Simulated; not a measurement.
# WSe2: N on a Se site

What does N on a Se site do to the electrons of WSe2 (P-6m2 host)? The defect is relaxed in a supercell and its densities are compared with the perfect crystal's.

Computed with an electronic-structure code (DFT PBE, scalar-relativistic, plane waves, PAW, unless a step's input says otherwise).

### 1 Starting point

Symmetry: P-6m2, No. 187, hexagonal system. The conventional cell has a = 3.318 Å, b = 3.318 Å, c = 16.658 Å, α = 90.00°, β = 90.00°, γ = 120.00°. Around W (site symmetry -6m2) lie 6 Se at 2.54 Å. Se (site symmetry 3m) has 3 W at 2.54 Å in its first shell of neighbours.

Coordinates:

```cif
data_structure
_symmetry_space_group_name_H-M 'P 1'
_symmetry_Int_Tables_number 1
_cell_length_a 13.2717
_cell_length_b 13.2717
_cell_length_c 16.9854
_cell_angle_alpha 78.735
_cell_angle_beta 84.395
_cell_angle_gamma 60.000
_cell_volume 2541.05
loop_
_atom_site_label
_atom_site_type_symbol
_atom_site_fract_x
_atom_site_fract_y
_atom_site_fract_z
_atom_site_occupancy
W1 W 0.50000 0.00000 0.00000 1
W2 W 0.50000 0.25000 0.00000 1
W3 W 0.75000 0.00000 0.00000 1
W4 W 0.00000 0.00000 0.00000 1
W5 W 0.00000 0.25000 0.00000 1
W6 W 0.00000 0.50000 0.00000 1
W7 W 0.00000 0.75000 0.00000 1
W8 W 0.25000 0.00000 0.00000 1
W9 W 0.25000 0.25000 0.00000 1
W10 W 0.25000 0.50000 0.00000 1
W11 W 0.50000 0.50000 0.00000 1
W12 W 0.50000 0.75000 0.00000 1
W13 W 0.75000 0.25000 0.00000 1
W14 W 0.75000 0.50000 0.00000 1
W15 W 0.75000 0.75000 0.00000 1
W16 W 0.25000 0.75000 0.00000 1
Se1 Se 0.83333 0.10828 0.90021 1
Se2 Se 0.33333 0.10828 0.90021 1
Se3 Se 0.33333 0.35828 0.90021 1
Se4 Se 0.33333 0.60828 0.90021 1
Se5 Se 0.58333 0.10828 0.90021 1
Se6 Se 0.58333 0.35828 0.90021 1
Se7 Se 0.83333 0.35828 0.90021 1
Se8 Se 0.83333 0.60828 0.90021 1
Se9 Se 0.83333 0.85828 0.90021 1
Se10 Se 0.08333 0.10828 0.90021 1
Se11 Se 0.08333 0.35828 0.90021 1
Se12 Se 0.08333 0.60828 0.90021 1
Se13 Se 0.08333 0.85828 0.90021 1
Se14 Se 0.33333 0.85828 0.90021 1
Se15 Se 0.58333 0.60828 0.90021 1
Se16 Se 0.58333 0.85828 0.90021 1
Se17 Se 0.83333 0.05839 0.09979 1
Se18 Se 0.33333 0.05839 0.09979 1
Se19 Se 0.33333 0.30839 0.09979 1
Se20 Se 0.33333 0.55839 0.09979 1
Se21 Se 0.58333 0.05839 0.09979 1
Se22 Se 0.58333 0.30839 0.09979 1
Se23 Se 0.83333 0.30839 0.09979 1
Se24 Se 0.83333 0.55839 0.09979 1
Se25 Se 0.83333 0.80839 0.09979 1
Se26 Se 0.08333 0.05839 0.09979 1
Se27 Se 0.08333 0.30839 0.09979 1
Se28 Se 0.08333 0.55839 0.09979 1
Se29 Se 0.08333 0.80839 0.09979 1
Se30 Se 0.33333 0.80839 0.09979 1
Se31 Se 0.58333 0.55839 0.09979 1
Se32 Se 0.58333 0.80839 0.09979 1
```

The runs take a perfect supercell of 48 atoms; the defect goes to fractional position (0.833, 0.108, 0.900).

### 2 The perfect supercell

input.yaml

```yaml
crystal:
  lattice:
    - [-6.635875, 11.493672, 1.0e-06]
    - [6.635876, 11.493672, 2.0e-06]
    - [1.658969, 2.873418, -16.658142]
  atoms:
    - { symbol: W, position: [0.5, 0.0, 0.0] }
    - { symbol: W, position: [0.5, 0.25, 0.0] }
    - { symbol: W, position: [0.75, 0.0, 0.0] }
    - { symbol: W, position: [0.0, 0.0, 0.0] }
    - { symbol: W, position: [0.0, 0.25, 0.0] }
    - { symbol: W, position: [0.0, 0.5, 0.0] }
    - { symbol: W, position: [0.0, 0.75, 0.0] }
    - { symbol: W, position: [0.25, 0.0, 0.0] }
    - { symbol: W, position: [0.25, 0.25, 0.0] }
    - { symbol: W, position: [0.25, 0.5, 0.0] }
    - { symbol: W, position: [0.5, 0.5, 0.0] }
    - { symbol: W, position: [0.5, 0.75, 0.0] }
    - { symbol: W, position: [0.75, 0.25, 0.0] }
    - { symbol: W, position: [0.75, 0.5, 0.0] }
    - { symbol: W, position: [0.75, 0.75, 0.0] }
    - { symbol: W, position: [0.25, 0.75, 0.0] }
    - { symbol: Se, position: [0.833333, 0.10828, 0.900214] }
    - { symbol: Se, position: [0.333333, 0.10828, 0.900214] }
    - { symbol: Se, position: [0.333333, 0.35828, 0.900214] }
    - { symbol: Se, position: [0.333333, 0.60828, 0.900214] }
    - { symbol: Se, position: [0.583333, 0.10828, 0.900214] }
    - { symbol: Se, position: [0.583333, 0.35828, 0.900214] }
    - { symbol: Se, position: [0.833333, 0.35828, 0.900214] }
    - { symbol: Se, position: [0.833333, 0.60828, 0.900214] }
    - { symbol: Se, position: [0.833333, 0.85828, 0.900214] }
    - { symbol: Se, position: [0.083333, 0.10828, 0.900214] }
    - { symbol: Se, position: [0.083333, 0.35828, 0.900214] }
    - { symbol: Se, position: [0.083333, 0.60828, 0.900214] }
    - { symbol: Se, position: [0.083333, 0.85828, 0.900214] }
    - { symbol: Se, position: [0.333333, 0.85828, 0.900214] }
    - { symbol: Se, position: [0.583333, 0.60828, 0.900214] }
    - { symbol: Se, position: [0.583333, 0.85828, 0.900214] }
    - { symbol: Se, position: [0.833333, 0.058387, 0.099786] }
    - { symbol: Se, position: [0.333333, 0.058387, 0.099786] }
    - { symbol: Se, position: [0.333333, 0.308387, 0.099786] }
    - { symbol: Se, position: [0.333333, 0.558387, 0.099786] }
    - { symbol: Se, position: [0.583333, 0.058387, 0.099786] }
    - { symbol: Se, position: [0.583333, 0.308387, 0.099786] }
    - { symbol: Se, position: [0.833333, 0.308387, 0.099786] }
    - { symbol: Se, position: [0.833333, 0.558387, 0.099786] }
    - { symbol: Se, position: [0.833333, 0.808387, 0.099786] }
    - { symbol: Se, position: [0.083333, 0.058387, 0.099786] }
    - { symbol: Se, position: [0.083333, 0.308387, 0.099786] }
    - { symbol: Se, position: [0.083333, 0.558387, 0.099786] }
    - { symbol: Se, position: [0.083333, 0.808387, 0.099786] }
    - { symbol: Se, position: [0.333333, 0.808387, 0.099786] }
    - { symbol: Se, position: [0.583333, 0.558387, 0.099786] }
    - { symbol: Se, position: [0.583333, 0.808387, 0.099786] }
basis:
  ecutwfc: 420
  fft_grid_basis: typed
kpoints:
  mp_grid: { grid: [1, 1, 1] }
hamiltonian:
  xc: pbe
  pseudopotentials: { kind: paw }
scf:
  occupations: { method: gaussian, width: 0.05 }
output:
  forces: true
  stress: false
  eigenvalues: true
  bader: false
  write_density: true
  volumetric_format: npy
```

Run with:

```console
$ dft run input.yaml --threads 8 --pin off --max-ram 16384MiB --backend cpu --events-out ev --progress --plain --runs-dir out
```

The log of the run, cut to the lines that bear on the results:

```text
Warning: RAYON_NUM_THREADS=8 ignored (pool sized by the plan → 8); use --threads N
[...]
Pseudopotentials: kind: paw
Pseudopotential: W, paw, valence charge 14, recommended cutoff 420 eV (normal), W.paw
Pseudopotential: Se, paw, valence charge 16, recommended cutoff 420 eV (normal), Se.paw
Functional definition: PBE
[...]
Crystal: 48 atoms, lattice volume = 2541.052 Å³
Basis set: ecut = 420 eV, 49711 PW (Γ), exchange–correlation on 180×180×240 points (8 copies of the dense FFT grid, shifted against one another)
Bands: 442, of which v1, the nominal top of the filled ones, is band 368 counted from 1 (367 counted from 0)
Symmetry: 32 space group operations
[...]
SCF iter   8: F=-341195.282671 eV  HF=-341195.282671 eV  |F-HF|=2.42e-8  |Δ(HF+E_count)|=   1.96e-7  Δρ=6.20e-7  dr2=9.41e-9  ethr=1.36e-11  ⟨swp⟩=12.0  Hψ=2197  notcnv=0
[...]
SCF converged after 8 iterations
Free energy (F): -341195.282671 eV
[...]
E sigma→0 (E₀):  -341195.282671 eV
Fermi energy:    2.563874 eV
[...]
--- Forces (eV/Å), atoms counted from 1 ---
  atom   1  W      0.00006075    -0.00003507    -0.00000000
  atom   2  W      0.00006075    -0.00003507    -0.00000000
  atom   3  W      0.00006075    -0.00003507    -0.00000000
  atom   4  W      0.00006075    -0.00003507    -0.00000000
  atom   5  W      0.00006075    -0.00003507    -0.00000000
  atom   6  W      0.00006075    -0.00003507    -0.00000000
  atom   7  W      0.00006075    -0.00003507    -0.00000000
  atom   8  W      0.00006075    -0.00003507    -0.00000000
[...]
--- Band table (eV) ---
[...]
```

Run time: 10 s. Hardware: 8 threads of Arm Neoverse V2, shared host; peak memory 3.3 GiB.

[end of part 1 of 4]
